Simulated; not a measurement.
**Molecular dynamics of K₂S₂O₇**

The input (input.yaml):

```yaml
crystal:
  lattice:
    - [6.306303, -3.729222, 0.0]
    - [6.306303, 3.729222, 0.0]
    - [-0.399248, 0.0, 7.421805]
  atoms:
    - { symbol: K, position: [0.7006, 0.0096, 0.644] }
    - { symbol: K, position: [0.9904, 0.2994, 0.856] }
    - { symbol: K, position: [0.2994, 0.9904, 0.356] }
    - { symbol: K, position: [0.0096, 0.7006, 0.144] }
    - { symbol: S, position: [0.2123, 0.5799, 0.6389] }
    - { symbol: S, position: [0.4201, 0.7877, 0.8611] }
    - { symbol: S, position: [0.7877, 0.4201, 0.3611] }
    - { symbol: S, position: [0.5799, 0.2123, 0.1389] }
    - { symbol: O, position: [0.0622, 0.6522, 0.7751] }
    - { symbol: O, position: [0.3478, 0.9378, 0.7249] }
    - { symbol: O, position: [0.9378, 0.3478, 0.2249] }
    - { symbol: O, position: [0.6522, 0.0622, 0.2751] }
    - { symbol: O, position: [0.4188, 0.5812, 0.75] }
    - { symbol: O, position: [0.5812, 0.4188, 0.25] }
    - { symbol: O, position: [0.3256, 0.3492, 0.5791] }
    - { symbol: O, position: [0.6508, 0.6744, 0.9209] }
    - { symbol: O, position: [0.6744, 0.6508, 0.4209] }
    - { symbol: O, position: [0.3492, 0.3256, 0.0791] }
    - { symbol: O, position: [0.1564, 0.7216, 0.4921] }
    - { symbol: O, position: [0.2784, 0.8436, 0.0079] }
    - { symbol: O, position: [0.8436, 0.2784, 0.5079] }
    - { symbol: O, position: [0.7216, 0.1564, 0.9921] }
basis:
  ecutwfc: 420.0
kpoints:
  mp_grid: { grid: [2, 2, 2] }
hamiltonian:
  xc: pbesol
scf:
  occupations: { method: fermi_dirac, width: 0.05 }
  lower_state_search: "off"
md:
  timestep: 1
  n_steps: 200
  ensemble: nvt_langevin
  temperature: 1500.0
  initial_velocities: maxwell_boltzmann
  seed: 482787
  friction: 0.005
```

Command:

```bash
$ dft run input.yaml --threads 2 --pin off --max-ram 5120MiB --backend cpu --events-out ev --progress --plain --runs-dir out
```

It starts from an unrelaxed structure (largest force component 5.44 eV/Å).

Output, in part (step lines):

```
md step     0: t =     0.00 fs  T =  1431.8 K  F+E_penalty+E_count = -17456.88587480 eV  E_kin = 4.071690 eV  (9 SCF iters)
md step     1: t =     1.00 fs  T =  1329.7 K  F+E_penalty+E_count = -17456.76932037 eV  E_kin = 3.781174 eV  (9 SCF iters)
md step     2: t =     2.00 fs  T =  1260.9 K  F+E_penalty+E_count = -17456.63797131 eV  E_kin = 3.585701 eV  (9 SCF iters)
md step     3: t =     3.00 fs  T =  1226.2 K  F+E_penalty+E_count = -17456.53861639 eV  E_kin = 3.486886 eV  (9 SCF iters)
md step     4: t =     4.00 fs  T =  1253.5 K  F+E_penalty+E_count = -17456.50168108 eV  E_kin = 3.564565 eV  (9 SCF iters)
md step     5: t =     5.00 fs  T =  1192.9 K  F+E_penalty+E_count = -17456.50893337 eV  E_kin = 3.392258 eV  (6 SCF iters)
md step     6: t =     6.00 fs  T =  1259.4 K  F+E_penalty+E_count = -17456.55504961 eV  E_kin = 3.581386 eV  (6 SCF iters)
md step     7: t =     7.00 fs  T =  1270.7 K  F+E_penalty+E_count = -17456.60987625 eV  E_kin = 3.613525 eV  (7 SCF iters)
[... lines left out ...]
md step   200: t =   200.00 fs  T =  1310.5 K  F+E_penalty+E_count = -17455.28851093 eV  E_kin = 3.726570 eV  (9 SCF iters)
```

The steps, from the saved trajectory:

```
time (fs)  T (K)  potential energy less start (eV)
        0   1432                             0.000
        6   1259                             0.331
       12   1089                             0.925
       18   1148                             0.799
       24   1166                             0.774
       30   1131                             0.785
       36   1235                             0.441
       42    688                             1.730
       48   1050                             0.770
       54    971                             1.262
       60    929                             1.158
       66   1002                             0.650
       72    815                             1.091
       78   1140                             0.563
       84    718                             1.681
       90    959                             1.427
       96   1039                             1.533
      102   1180                             1.177
      108    946                             1.973
      114    959                             2.011
      120   1135                             1.342
      126    991                             1.571
      132   1217                             1.141
      138    942                             2.158
      144    954                             1.870
      150   1048                             1.539
      156   1128                             1.206
      162   1184                             1.163
      168    990                             1.618
      174    903                             1.836
      180    966                             1.907
      186   1362                             1.135
      192   1119                             1.947
      198   1213                             1.508
```

All steps were run. The mean temperature of the second half is 28 % below the set value. A run of 0.2 ps of so small a system gives no equilibrium averages.

Mean squared displacements from the first frame to the last, about the centre of mass: K 0.21 Å², S 0.07 Å², O 0.22 Å².

Last frame:

```xyz
22
Lattice="6.3063 -3.7292 0.0000 6.3063 3.7292 0.0000 -0.3992 0.0000 7.4218" Properties=species:S:1:pos:R:3
K 3.805 -2.008 4.516
K 7.815 -2.225 6.297
K 7.929 2.363 1.883
K 4.077 2.856 1.036
S 4.662 1.738 4.361
S 6.878 1.808 6.135
S 7.179 -1.150 2.522
S 4.830 -1.284 1.165
O 4.028 2.928 4.957
O 7.672 2.792 5.487
O 7.791 -1.804 1.315
O 4.272 -2.230 2.092
O 5.936 1.110 5.038
O 5.856 -0.431 1.967
O 3.785 0.602 4.412
O 7.629 0.628 6.679
O 7.699 -0.013 3.187
O 3.718 -0.224 0.736
O 5.094 1.942 2.977
O 6.409 2.217 -0.101
O 6.742 -2.246 3.406
O 5.202 -1.798 7.436
```

The run took 18 min on 2 threads of Arm Neoverse V2, on a shared host, peak memory 0.87 GiB.
